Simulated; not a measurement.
# Rh: which structure is lowest, part 2 of 3

Aim: relax 2 candidate structures of Rh by the same steps and rank them by energy.

DFT r2SCAN, scalar-relativistic, plane waves, PAW. Earlier steps stand in the parts before.

**4. Full relaxation (candidate A)**


File input.yaml:

```yaml
crystal:
  lattice:
    - [2.69749331, 0.0, 0.0]
    - [-1.348746655, 2.336097733, 0.0]
    - [0.0, 0.0, 4.3598078908]
  atoms:
    - { symbol: Rh, position: [0.6666666667, 0.3333333333, 0.75] }
    - { symbol: Rh, position: [0.3333333333, 0.6666666667, 0.25] }
basis:
  ecutwfc: 500
kpoints:
  mp_grid: { grid: [24, 24, 14] }
hamiltonian:
  xc: r2scan
scf:
  occupations: { method: gaussian, width: 0.1 }
output:
  forces: true
  stress: true
  eigenvalues: true
relax:
  adjacent_minimum: "off"
  f_tol: 0.01
  max_steps: 80
  cell: { stress_tol: 0.05 }
```

Standard output (excerpt; [...] marks lines left out):

```text
Warning: RAYON_NUM_THREADS=1 ignored (pool sized by the plan → 1); use --threads N
[...]
Pseudopotentials: kind: paw
Pseudopotential: Rh, paw, valence charge 17, recommended cutoff 500 eV (meta_gga), Rh.paw
Functional definition: r2SCAN
[...]
Crystal: 2 atoms, lattice volume = 27.474 Å³
Basis set: ecut = 500 eV, 699 PW (Γ), exchange–correlation on 80×80×128 points (64 copies of the dense FFT grid, shifted against one another)
[...]
--- Relaxed structure (4 steps of the walk, 4 accepted, 1 SCFs on fresh bases) ---
  F+E_penalty+E_count = -12830.46175969 eV   max|allowed force component| = 1.850e-17 eV/Å   (the final SCF, on the basis selected at the relaxed cell)
  cell:  # Å, volume = 27.5273 Å³
    - [2.701039716817736, 0.0, 0.0]
    - [-1.350519858408868, 2.3391690113948855, 0.0]
    - [0.0, 0.0, 4.356828562385195]
  atoms:
    - { symbol: Rh, position: [0.6666666666666665, 0.33333333333333337, 0.7500000000000001] }
    - { symbol: Rh, position: [0.33333333333333337, 0.6666666666666667, 0.25000000000000006] }
```

Run time: 81 s. Hardware: 1 thread of an x86-64 CPU, shared host; peak memory 0.67 GiB.

The steps of the relaxation:

| step | energy from step 1 (eV/cell) | largest force component (eV/Å) | pressure (GPa) | volume (Å³) |
| --- | --- | --- | --- | --- |
| 1 | 0.0000 | 0.0000 | 0.53 | 27.47 |
| 2 | -0.0001 | 0.0000 | -0.48 | 27.57 |
| 3 | -0.0001 | 0.0000 | -0.03 | 27.53 |
| 4 | -0.0001 | 0.0000 | 0.00 | 27.53 |
| 5 | -0.0002 | 0.0000 | 0.00 | 27.53 |

Step 1 is the start. Step 5 repeats the geometry before it on a plane-wave basis chosen anew for that cell, so its energy need not be comparable with the rows above.

|  | before | after | change |
| --- | --- | --- | --- |
| a (Å) | 2.697 | 2.701 | +0.1 % |
| b (Å) | 2.697 | 2.701 | +0.1 % |
| c (Å) | 4.360 | 4.357 | -0.1 % |
| volume (Å³/atom) | 13.74 | 13.76 | +0.2 % |
| shortest distance (Å) | 2.679 | 2.679 | 0.0 % |
| space group (0.01 Å) | P6_3/mmc | P6_3/mmc | same |

The run keeps the 24 symmetry operations of the start, so it could not have lowered the symmetry.

**5. Candidate B: bcc type (Im-3m, No. 229)**

The structure is cubic, space group Im-3m (No. 229). Conventional cell: a = 3.118 Å, b = 3.118 Å, c = 3.118 Å, α = 90.00°, β = 90.00°, γ = 90.00°. Rh (site symmetry m-3m) is surrounded by 8 Rh at 2.70 Å.

```xyz
1
Lattice="-1.5592 1.5592 1.5592 1.5592 -1.5592 1.5592 1.5592 1.5592 -1.5592" Properties=species:S:1:pos:R:3 pbc="T T T"
Rh    0.0000    0.0000    0.0000
```

**6. Probe: one point at the start (candidate B)**

File input.yaml:

```yaml
crystal:
  lattice:
    - [-1.5592085237, 1.5592085237, 1.5592085237]
    - [1.5592085237, -1.5592085237, 1.5592085237]
    - [1.5592085237, 1.5592085237, -1.5592085237]
  atoms:
    - { symbol: Rh, position: [0.0, 0.0, 0.0] }
basis:
  ecutwfc: 500
kpoints:
  mp_grid: { grid: [8, 8, 8] }
hamiltonian:
  xc: r2scan
scf:
  occupations: { method: gaussian, width: 0.1 }
  lower_state_search: "off"
output:
  forces: true
  stress: true
  eigenvalues: true
```

Standard output (excerpt; [...] marks lines left out):

```text
[...]
SCF converged after 6 iterations
Free energy (F): -6414.849887 eV
[...]
E sigma→0 (E₀):  -6414.843933 eV
Entropy (-TS):   -0.011908 eV (-11.908 meV/atom)
Fermi energy:    19.355869 eV
[...]
--- Forces (eV/Å), atoms counted from 1 ---
  atom   1  Rh    -0.00000000    -0.00000000    -0.00000000
[...]
--- Stress (GPa, compression-positive) ---
      -15.457430       0.000000       0.000000
       -0.000000     -15.457430       0.000000
        0.000000      -0.000000     -15.457430
  P = ⅓ Tr σ = -15.4574 GPa (-154.574 kbar)
--- Band table (eV; the first three rows and the last of 29) ---
  k-point 0: bands = ["-61.1548", "-27.9177", "-27.9177", "-27.9177", "12.1457", "16.7506", "16.7506", "16.7506", "18.9342", "18.9342", "38.3733", "38.3733", "38.3733"]
[...]
```

Wall time 0.98 s (1 thread of an x86-64 CPU, shared host); peak memory 0.35 GiB.

The probe gives pressure -15.5 GPa, largest force 0.00 eV/Å, gap on this mesh none (metal). With stress or forces this large, a rough relaxation on a coarse mesh goes ahead of the careful one.

**7. Rough relaxation on the coarse mesh (candidate B)**

Edit input.yaml of step 6 so:

```diff
@@ -20 +20,6 @@
   eigenvalues: true
+relax:
+  adjacent_minimum: "off"
+  f_tol: 0.04
+  max_steps: 70
+  cell: { stress_tol: 0.4 }
```

Standard output:

```text
Warning: RAYON_NUM_THREADS=1 ignored (pool sized by the plan → 1); use --threads N
[... 9 set-up lines as earlier in the session ...]
Crystal: 1 atoms, lattice volume = 15.163 Å³
Basis set: ecut = 500 eV, 381 PW (Γ), exchange–correlation on 80×80×80 points (64 copies of the dense FFT grid, shifted against one another)
Bands: 13, of which v1, the nominal top of the filled ones, is band 9 counted from 1 (8 counted from 0)
Symmetry: 48 space group operations
Space group: Im-3m (ITA 229), of the structure as read, at distance tolerance 2.5e-5 Å
k-points: 29 of 512
[... 7 set-up lines as earlier in the session ...]
SCF iter   1: F=-6414.848619 eV  HF=-6414.841962 eV  |F-HF|=6.66e-3  |Δ(HF+E_count)|=         —  Δρ=1.15e-2  dr2=5.42e-3  dr2_τ=8.13e-3  ethr=1.77e-3  ⟨swp⟩=5.1  Hψ=2195  notcnv=0
preconditioner: auto → none  [metal: Δε(μ)=0.072 eV  Ē_g=13.532 eV  σ=0.100 eV  W_gap=0.37  n_scr=0 (ndim 8)  ℏωp=28.6 eV  f_vac=0.000  D(μ)=2.43/eV (n_scr^D=42)]
SCF iter   2: F=-6414.849796 eV  HF=-6414.849473 eV  |F-HF|=3.23e-4  |Δ(HF+E_count)|=   7.51e-3  Δρ=6.27e-3  dr2=1.38e-3  dr2_τ=2.31e-4  ethr=3.19e-5  ⟨swp⟩=2.0  Hψ=956  notcnv=0  defer=7
SCF iter   3: F=-6414.849774 eV  HF=-6414.849933 eV  |F-HF|=1.59e-4  |Δ(HF+E_count)|=   4.60e-4  Δρ=1.34e-3  dr2=2.19e-4  dr2_τ=3.69e-5  ethr=8.09e-6  ⟨swp⟩=2.8  Hψ=735  notcnv=0  defer=7
SCF iter   4: F=-6414.849880 eV  HF=-6414.849879 eV  |F-HF|=1.35e-6  |Δ(HF+E_count)|=   5.39e-5  Δρ=2.82e-4  dr2=6.35e-6  dr2_τ=1.86e-6  ethr=1.29e-6  ⟨swp⟩=2.3  Hψ=662  notcnv=0  defer=7
SCF iter   5: F=-6414.849887 eV  HF=-6414.849886 eV  |F-HF|=8.10e-7  |Δ(HF+E_count)|=   6.98e-6  Δρ=8.43e-5  dr2=4.00e-7  dr2_τ=3.71e-8  ethr=3.73e-8  ⟨swp⟩=2.0  Hψ=494  notcnv=0  defer=7
SCF iter   6: F=-6414.849887 eV  HF=-6414.849887 eV  |F-HF|=2.84e-8  |Δ(HF+E_count)|=   9.53e-7  Δρ=1.46e-5  dr2=1.55e-8  dr2_τ=2.45e-9  ethr=5.88e-10  ⟨swp⟩=6.3  Hψ=1797  notcnv=0
SCF 1 converged in 6 iterations: F = -6414.849887 eV  dr2 = 1.55e-8
relax step   1: F+E_penalty+E_count = -6414.84988677 eV  Δ(F+E_penalty+E_count) = +0.000e0 eV  max|allowed force component| = 0.000e0 eV/Å  Δτ_max = 0.0000 Å  P = -15.457 GPa  Ω = 15.163 Å³  (6 SCF iters, dr2 threshold 1.00e-7 eV, accepted)
Crystal: 1 atoms, lattice volume = 13.051 Å³
Basis set: ecut = 500 eV, 321 PW (Γ), exchange–correlation on 80×80×80 points (64 copies of the dense FFT grid, shifted against one another)
[... 2 set-up lines as earlier in the session ...]
iter 1 solved again at ethr=1.55e-4 eV; its pass at ethr=3.10e-3 eV (dr2=2.64e-2 eV) is discarded
SCF iter   1: F=-6414.809902 eV  HF=-6414.361284 eV  |F-HF|=4.49e-1  |Δ(HF+E_count)|=         —  Δρ=1.50e-2  dr2=2.70e-2  dr2_τ=6.74e-1  ethr=1.55e-4  ⟨swp⟩=1.0  Hψ=2969  notcnv=0
preconditioner: auto → none  [metal: Δε(μ)=0.086 eV  Ē_g=15.317 eV  σ=0.100 eV  W_gap=0.45  n_scr=0 (ndim 8)  ℏωp=30.8 eV  f_vac=0.000  D(μ)=1.96/eV (n_scr^D=42)]
SCF iter   2: F=-6414.829283 eV  HF=-6414.832999 eV  |F-HF|=3.72e-3  |Δ(HF+E_count)|=   4.72e-1  Δρ=8.38e-3  dr2=5.88e-3  dr2_τ=1.19e-3  ethr=1.55e-4  ⟨swp⟩=2.0  Hψ=866  notcnv=0
SCF iter   3: F=-6414.831891 eV  HF=-6414.831635 eV  |F-HF|=2.55e-4  |Δ(HF+E_count)|=   1.36e-3  Δρ=2.91e-3  dr2=3.39e-4  dr2_τ=1.02e-4  ethr=3.46e-5  ⟨swp⟩=1.8  Hψ=721  notcnv=0
SCF iter   4: F=-6414.831956 eV  HF=-6414.831999 eV  |F-HF|=4.30e-5  |Δ(HF+E_count)|=   3.64e-4  Δρ=8.43e-4  dr2=8.57e-5  dr2_τ=6.03e-6  ethr=2.00e-6  ⟨swp⟩=2.1  Hψ=714  notcnv=0
SCF iter   5: F=-6414.831980 eV  HF=-6414.831988 eV  |F-HF|=7.45e-6  |Δ(HF+E_count)|=   1.11e-5  Δρ=3.57e-4  dr2=1.39e-5  dr2_τ=6.72e-7  ethr=5.04e-7  ⟨swp⟩=2.1  Hψ=509  notcnv=0
SCF iter   6: F=-6414.831985 eV  HF=-6414.831985 eV  |F-HF|=2.44e-7  |Δ(HF+E_count)|=   2.39e-6  Δρ=6.98e-5  dr2=4.91e-7  dr2_τ=2.90e-8  ethr=8.19e-8  ⟨swp⟩=2.4  Hψ=511  notcnv=0
SCF iter   7: F=-6414.831985 eV  HF=-6414.831985 eV  |F-HF|=1.66e-8  |Δ(HF+E_count)|=   7.04e-8  Δρ=1.75e-5  dr2=3.22e-8  dr2_τ=2.08e-9  ethr=5.88e-10  ⟨swp⟩=5.1  Hψ=1737  notcnv=0
SCF 2 converged in 7 iterations: F = -6414.831985 eV  dr2 = 3.22e-8
relax step   2: F+E_penalty+E_count = -6414.83198530 eV  Δ(F+E_penalty+E_count) = +1.790e-2 eV  max|allowed force component| = 0.000e0 eV/Å  Δτ_max = 0.0000 Å  P = +24.252 GPa  Ω = 13.051 Å³  energy of the carried Pulay correction = +6.025e-4 eV  (7 SCF iters, dr2 threshold 1.00e-7 eV, rejected (line search))
Crystal: 1 atoms, lattice volume = 14.264 Å³
Basis set: ecut = 500 eV, 369 PW (Γ), exchange–correlation on 80×80×80 points (64 copies of the dense FFT grid, shifted against one another)
iter 1 solved again at ethr=2.56e-4 eV; its pass at ethr=3.10e-3 eV (dr2=4.35e-2 eV) is discarded
SCF iter   1: F=-6414.859246 eV  HF=-6414.653717 eV  |F-HF|=2.06e-1  |Δ(HF+E_count)|=         —  Δρ=1.76e-2  dr2=4.39e-2  dr2_τ=2.54e-1  ethr=2.56e-4  ⟨swp⟩=1.0  Hψ=2871  notcnv=0
preconditioner: auto → none  [metal: Δε(μ)=0.088 eV  Ē_g=14.111 eV  σ=0.100 eV  W_gap=0.44  n_scr=0 (ndim 8)  ℏωp=29.5 eV  f_vac=0.000  D(μ)=2.19/eV (n_scr^D=42)]
SCF iter   2: F=-6414.886728 eV  HF=-6414.914782 eV  |F-HF|=2.81e-2  |Δ(HF+E_count)|=   2.61e-1  Δρ=1.74e-2  dr2=3.62e-2  dr2_τ=4.60e-3  ethr=2.56e-4  ⟨swp⟩=2.1  Hψ=836  notcnv=0
SCF iter   3: F=-6414.901781 eV  HF=-6414.904834 eV  |F-HF|=3.05e-3  |Δ(HF+E_count)|=   9.95e-3  Δρ=6.43e-3  dr2=4.39e-3  dr2_τ=3.95e-4  ethr=2.13e-4  ⟨swp⟩=1.9  Hψ=745  notcnv=0
SCF iter   4: F=-6414.903428 eV  HF=-6414.903970 eV  |F-HF|=5.42e-4  |Δ(HF+E_count)|=   8.64e-4  Δρ=2.36e-3  dr2=7.61e-4  dr2_τ=3.45e-5  ethr=2.58e-5  ⟨swp⟩=2.2  Hψ=713  notcnv=0
SCF iter   5: F=-6414.903692 eV  HF=-6414.903818 eV  |F-HF|=1.26e-4  |Δ(HF+E_count)|=   1.52e-4  Δρ=1.17e-3  dr2=1.86e-4  dr2_τ=5.90e-6  ethr=4.47e-6  ⟨swp⟩=1.5  Hψ=548  notcnv=0
SCF iter   6: F=-6414.903744 eV  HF=-6414.903784 eV  |F-HF|=4.02e-5  |Δ(HF+E_count)|=   3.42e-5  Δρ=6.63e-4  dr2=5.87e-5  dr2_τ=2.27e-6  ethr=1.09e-6  ⟨swp⟩=1.0  Hψ=492  notcnv=0
SCF iter   7: F=-6414.903760 eV  HF=-6414.903772 eV  |F-HF|=1.21e-5  |Δ(HF+E_count)|=   1.20e-5  Δρ=3.64e-4  dr2=1.77e-5  dr2_τ=7.36e-7  ethr=3.45e-7  ⟨swp⟩=1.0  Hψ=487  notcnv=0
SCF iter   8: F=-6414.903772 eV  HF=-6414.903773 eV  |F-HF|=1.31e-6  |Δ(HF+E_count)|=   1.12e-6  Δρ=1.20e-4  dr2=1.90e-6  dr2_τ=8.02e-8  ethr=1.04e-7  ⟨swp⟩=2.4  Hψ=634  notcnv=0
SCF iter   9: F=-6414.903770 eV  HF=-6414.903770 eV  |F-HF|=4.82e-8  |Δ(HF+E_count)|=   3.04e-6  Δρ=2.29e-5  dr2=6.87e-8  dr2_τ=2.82e-9  ethr=1.12e-8  ⟨swp⟩=2.3  Hψ=497  notcnv=0
SCF iter  10: F=-6414.903770 eV  HF=-6414.903770 eV  |F-HF|=3.64e-12  |Δ(HF+E_count)|=   1.83e-8  Δρ=8.35e-7  dr2=1.88e-11  dr2_τ=3.10e-11  ethr=3.76e-12  ⟨swp⟩=4.2  Hψ=1678  notcnv=0
SCF 3 converged in 10 iterations: F = -6414.903770 eV  dr2 = 1.88e-11
relax step   3: F+E_penalty+E_count = -6414.90376991 eV  Δ(F+E_penalty+E_count) = -5.388e-2 eV  max|allowed force component| = 0.000e0 eV/Å  Δτ_max = 0.0000 Å  P = -2.847 GPa  Ω = 14.264 Å³  energy of the carried Pulay correction = +2.457e-4 eV  (10 SCF iters, accepted)
Crystal: 1 atoms, lattice volume = 14.076 Å³
iter 1 solved again at ethr=3.90e-6 eV; its pass at ethr=3.10e-3 eV (dr2=6.63e-4 eV) is discarded
SCF iter   1: F=-6414.904635 eV  HF=-6414.899412 eV  |F-HF|=5.22e-3  |Δ(HF+E_count)|=         —  Δρ=2.13e-3  dr2=6.37e-4  dr2_τ=5.39e-3  ethr=3.90e-6  ⟨swp⟩=2.0  Hψ=2778  notcnv=0
preconditioner: auto → none  [metal: Δε(μ)=0.082 eV  Ē_g=14.332 eV  σ=0.100 eV  W_gap=0.42  n_scr=0 (ndim 8)  ℏωp=29.7 eV  f_vac=0.000  D(μ)=2.12/eV (n_scr^D=42)]
SCF iter   2: F=-6414.905065 eV  HF=-6414.905355 eV  |F-HF|=2.90e-4  |Δ(HF+E_count)|=   5.94e-3  Δρ=1.81e-3  dr2=3.76e-4  dr2_τ=5.24e-5  ethr=3.75e-6  ⟨swp⟩=2.1  Hψ=705  notcnv=0
SCF iter   3: F=-6414.905227 eV  HF=-6414.905248 eV  |F-HF|=2.10e-5  |Δ(HF+E_count)|=   1.06e-4  Δρ=6.14e-4  dr2=3.45e-5  dr2_τ=3.89e-6  ethr=2.21e-6  ⟨swp⟩=2.3  Hψ=645  notcnv=0
SCF iter   4: F=-6414.905233 eV  HF=-6414.905239 eV  |F-HF|=5.65e-6  |Δ(HF+E_count)|=   9.22e-6  Δρ=2.45e-4  dr2=8.22e-6  dr2_τ=3.67e-7  ethr=2.03e-7  ⟨swp⟩=2.2  Hψ=592  notcnv=0
SCF iter   5: F=-6414.905236 eV  HF=-6414.905237 eV  |F-HF|=1.35e-6  |Δ(HF+E_count)|=   1.57e-6  Δρ=1.23e-4  dr2=2.04e-6  dr2_τ=5.98e-8  ethr=4.84e-8  ⟨swp⟩=1.2  Hψ=409  notcnv=0
SCF iter   6: F=-6414.905237 eV  HF=-6414.905237 eV  |F-HF|=3.80e-7  |Δ(HF+E_count)|=   3.62e-7  Δρ=6.56e-5  dr2=5.68e-7  dr2_τ=2.05e-8  ethr=1.20e-8  ⟨swp⟩=1.1  Hψ=392  notcnv=0
SCF iter   7: F=-6414.905237 eV  HF=-6414.905237 eV  |F-HF|=8.24e-8  |Δ(HF+E_count)|=   1.13e-7  Δρ=3.06e-5  dr2=1.22e-7  dr2_τ=4.78e-9  ethr=3.34e-9  ⟨swp⟩=1.4  Hψ=431  notcnv=0
SCF iter   8: F=-6414.905237 eV  HF=-6414.905237 eV  |F-HF|=4.05e-9  |Δ(HF+E_count)|=   3.04e-8  Δρ=6.78e-6  dr2=5.95e-9  dr2_τ=2.27e-10  ethr=5.88e-10  ⟨swp⟩=4.0  Hψ=1131  notcnv=0
SCF 4 converged in 8 iterations: F = -6414.905237 eV  dr2 = 5.95e-9
relax step   4: F+E_penalty+E_count = -6414.90523696 eV  Δ(F+E_penalty+E_count) = -1.467e-3 eV  max|allowed force component| = 0.000e0 eV/Å  Δτ_max = 0.0000 Å  P = +0.486 GPa  Ω = 14.076 Å³  energy of the carried Pulay correction = +2.991e-4 eV  (8 SCF iters, dr2 threshold 1.00e-7 eV, accepted)
Crystal: 1 atoms, lattice volume = 14.103 Å³
iter 1 solved again at ethr=7.80e-8 eV; its pass at ethr=3.10e-3 eV (dr2=1.33e-5 eV) is discarded
SCF iter   1: F=-6414.905257 eV  HF=-6414.905151 eV  |F-HF|=1.06e-4  |Δ(HF+E_count)|=         —  Δρ=3.07e-4  dr2=1.32e-5  dr2_τ=1.09e-4  ethr=7.80e-8  ⟨swp⟩=2.0  Hψ=2584  notcnv=0
preconditioner: auto → none  [metal: Δε(μ)=0.083 eV  Ē_g=14.298 eV  σ=0.100 eV  W_gap=0.42  n_scr=0 (ndim 8)  ℏωp=29.7 eV  f_vac=0.000  D(μ)=2.11/eV (n_scr^D=42)]
SCF iter   2: F=-6414.905265 eV  HF=-6414.905272 eV  |F-HF|=6.59e-6  |Δ(HF+E_count)|=   1.22e-4  Δρ=2.72e-4  dr2=8.54e-6  dr2_τ=1.15e-6  ethr=7.76e-8  ⟨swp⟩=2.1  Hψ=589  notcnv=0
SCF iter   3: F=-6414.905269 eV  HF=-6414.905270 eV  |F-HF|=5.40e-7  |Δ(HF+E_count)|=   2.40e-6  Δρ=9.49e-5  dr2=8.54e-7  dr2_τ=9.07e-8  ethr=5.02e-8  ⟨swp⟩=2.3  Hψ=526  notcnv=0
SCF iter   4: F=-6414.905269 eV  HF=-6414.905270 eV  |F-HF|=1.33e-7  |Δ(HF+E_count)|=   1.07e-7  Δρ=3.75e-5  dr2=1.92e-7  dr2_τ=8.67e-9  ethr=5.02e-9  ⟨swp⟩=2.2  Hψ=589  notcnv=0
SCF iter   5: F=-6414.905269 eV  HF=-6414.905270 eV  |F-HF|=3.28e-8  |Δ(HF+E_count)|=   3.69e-8  Δρ=1.91e-5  dr2=4.91e-8  dr2_τ=1.49e-9  ethr=5.88e-10  ⟨swp⟩=3.5  Hψ=1010  notcnv=0
SCF 5 converged in 5 iterations: F = -6414.905269 eV  dr2 = 4.91e-8
relax step   5: F+E_penalty+E_count = -6414.90526950 eV  Δ(F+E_penalty+E_count) = -3.254e-5 eV  max|allowed force component| = 0.000e0 eV/Å  Δτ_max = 0.0000 Å  P = +0.000 GPa  Ω = 14.103 Å³  energy of the carried Pulay correction = +2.916e-4 eV  (5 SCF iters, dr2 threshold 1.00e-7 eV, accepted)
[... 1 set-up line as earlier in the session ...]
iter 1 solved again at ethr=3.43e-8 eV; its pass at ethr=3.10e-3 eV (dr2=5.83e-6 eV) is discarded
SCF iter   1: F=-6414.905054 eV  HF=-6414.905054 eV  |F-HF|=2.78e-7  |Δ(HF+E_count)|=         —  Δρ=1.43e-4  dr2=4.53e-7  dr2_τ=3.68e-6  ethr=3.43e-8  ⟨swp⟩=2.8  Hψ=3363  notcnv=0
preconditioner: auto → none  [metal: Δε(μ)=0.083 eV  Ē_g=14.299 eV  σ=0.100 eV  W_gap=0.42  n_scr=0 (ndim 8)  ℏωp=29.7 eV  f_vac=0.000  D(μ)=2.11/eV (n_scr^D=42)]
SCF iter   2: F=-6414.905054 eV  HF=-6414.905054 eV  |F-HF|=7.73e-8  |Δ(HF+E_count)|=   3.25e-7  Δρ=6.53e-5  dr2=8.59e-8  dr2_τ=6.30e-8  ethr=2.66e-9  ⟨swp⟩=2.9  Hψ=628  notcnv=0
SCF iter   3: F=-6414.905055 eV  HF=-6414.905054 eV  |F-HF|=1.65e-8  |Δ(HF+E_count)|=   7.20e-8  Δρ=2.76e-5  dr2=1.48e-8  dr2_τ=1.44e-8  ethr=5.05e-10  ⟨swp⟩=2.5  Hψ=512  notcnv=0
SCF iter   4: F=-6414.905055 eV  HF=-6414.905055 eV  |F-HF|=3.62e-10  |Δ(HF+E_count)|=   1.96e-8  Δρ=2.10e-6  dr2=8.32e-11  dr2_τ=1.40e-10  ethr=3.76e-12  ⟨swp⟩=2.9  Hψ=1462  notcnv=0
SCF 6 converged in 4 iterations: F = -6414.905055 eV  dr2 = 8.32e-11
relax step   6: F+E_penalty+E_count = -6414.90505451 eV  Δ(F+E_penalty+E_count) = +2.150e-4 eV  max|allowed force component| = 0.000e0 eV/Å  Δτ_max = 0.0000 Å  P = -0.021 GPa  Ω = 14.103 Å³  stress off target by 2.15e-2 GPa  SCF on the basis re-selected at this cell (its energy is not comparable with the rows above)  (4 SCF iters)
basis re-selected at this cell: Δ(F+E_penalty+E_count) = +2.150e-4 eV, ΔP = -0.022 GPa vs the last step (what re-selecting the basis moved, of the pressure what is left beyond the Pulay correction that the steps carried, after the strain that the cell walked since its last selection, with what the two solves' SCF thresholds leave and, on support functions, any second-order correction that the steps lacked; it is no measure of the basis error at this ecutwfc). This SCF's stress stands 2.15e-2 GPa from its target on what of the cell is left free (relax.cell.stress_tol is 4.00e-1 GPa) and its largest allowed force component is 0.00e0 eV/Å (relax.f_tol is 4.00e-2 eV/Å): within both
SCF converged after 4 iterations
Free energy (F): -6414.905055 eV
Harris-Foulkes:  -6414.905055 eV  (|F-HF|=3.62e-10)
Internal energy: -6414.894492 eV  (E = F + TS)
E sigma→0 (E₀):  -6414.899773 eV
Entropy (-TS):   -0.010563 eV (-10.563 meV/atom)
Fermi energy:    21.285463 eV
--- Per-component energies (eV) ---
  E_band       = -110.659810
  E_kinetic    = 573.393018
  E_local      = -1598.770690  (includes V_loc(G=0)·N_el)
  E_nonlocal   = 356.764915
  E_hartree    = 562.960952
  E_xc         = -216.420358
  E_vxc        = -313.508347  (∫ρ·V_xc dr)
  E_paw        = -3604.828804  (= ΣΔE_a)
  E_vpaw       = -275.662229  (= ΣTr[D̂ρ^β])
  E_aug_tail   = 0.000587  (compensation charges beyond the density's cutoff)
  E_vtau       = 21.200966  (kinetic-family band-sum trace: ∫τ·v_τ [+ j·A + Jᵃ·Aᵃ] dr)
  E_ewald      = -2487.624154
  E_core_change = -0.369959  (= ΣΔE_core)
  E_smearing   = -0.010563  (= −TS)
  E_closure    = 0.000000  (closes the sum)
  Σ components = -6414.905055   (vs F -6414.905055, Δ=0.00e0)
--- Forces (eV/Å), atoms counted from 1 ---
  atom   1  Rh     0.00000000     0.00000000     0.00000000
  max |Σ_I F_I| component: 1.21e-31 eV/Å
--- Stress (GPa, compression-positive) ---
       -0.021490       0.000000      -0.000000
       -0.000000      -0.021490      -0.000000
       -0.000000       0.000000      -0.021490
  P = ⅓ Tr σ = -0.0215 GPa (-0.215 kbar)
--- Band table (eV; the first three rows and the last of 29) ---
  k-point 0: bands = ["-59.4051", "-26.0850", "-26.0850", "-26.0850", "13.5648", "18.3735", "18.3735", "18.3735", "20.8042", "20.8042", "40.4075", "40.4075", "40.4075"]
  k-point 1: bands = ["-59.3877", "-26.1942", "-26.1212", "-26.0851", "14.2145", "18.1181", "18.3638", "18.9017", "20.5352", "20.8271", "40.4824", "40.5368", "41.3288"]
  k-point 2: bands = ["-59.3454", "-26.4532", "-26.2077", "-26.0852", "15.5009", "17.5476", "18.6304", "20.3295", "20.4033", "20.9221", "38.2589", "39.3732", "43.7235"]
  k-point 28: bands = ["-59.1967", "-26.6048", "-26.6048", "-26.6048", "15.3332", "15.3332", "22.4530", "22.4530", "22.4530", "31.3350", "31.3350", "31.3350", "41.0887"]
--- Relaxed structure (5 steps of the walk, 4 accepted, 1 SCFs on fresh bases) ---
  F+E_penalty+E_count = -6414.90505451 eV   max|allowed force component| = 0.000e0 eV/Å   (the final SCF, on the basis selected at the relaxed cell)
  cell:  # Å, volume = 14.1028 Å³
    - [-1.5220005238868592, 1.5220005238868592, 1.5220005238868592]
    - [1.5220005238868592, -1.5220005238868592, 1.5220005238868592]
    - [1.5220005238868592, 1.5220005238868592, -1.5220005238868592]
  atoms:
    - { symbol: Rh, position: [0.0, 0.0, 0.0] }
```

It took 5.8 s on 1 thread of an x86-64 CPU, shared host; peak memory 0.36 GiB.

Relaxation path:

| step | E - E(step 1) (eV/cell) | largest force component (eV/Å) | pressure (GPa) | volume (Å³) |
| --- | --- | --- | --- | --- |
| 1 | 0.0000 | 0.0000 | -15.46 | 15.16 |
| 2 | 0.0179 | 0.0000 | 24.25 | 13.05 |
| 3 | -0.0539 | 0.0000 | -2.85 | 14.26 |
| 4 | -0.0554 | 0.0000 | 0.49 | 14.08 |
| 5 | -0.0554 | 0.0000 | 0.00 | 14.10 |
| 6 | -0.0552 | 0.0000 | -0.02 | 14.10 |

Step 1 is the start. Step 6 repeats the geometry before it on a plane-wave basis chosen anew for that cell, so its energy need not be comparable with the rows above. The walk judges its steps with a correction for the finite basis (Pulay term) that this column leaves out, so accepted steps can climb here and lower ones be refused.

Lengths and angles in the start's conventional setting:

|  | before | after | change |
| --- | --- | --- | --- |
| a (Å) | 3.118 | 3.044 | -2.4 % |
| b (Å) | 3.118 | 3.044 | -2.4 % |
| c (Å) | 3.118 | 3.044 | -2.4 % |
| volume (Å³/atom) | 15.16 | 14.10 | -7.0 % |
| shortest distance (Å) | 2.701 | 2.636 | -2.4 % |
| space group (0.01 Å) | Im-3m | Im-3m | same |

Forces and stress were held to the start's 48 operations: a distortion of lower symmetry was not tested.

(Continued in part 3 of 3.)
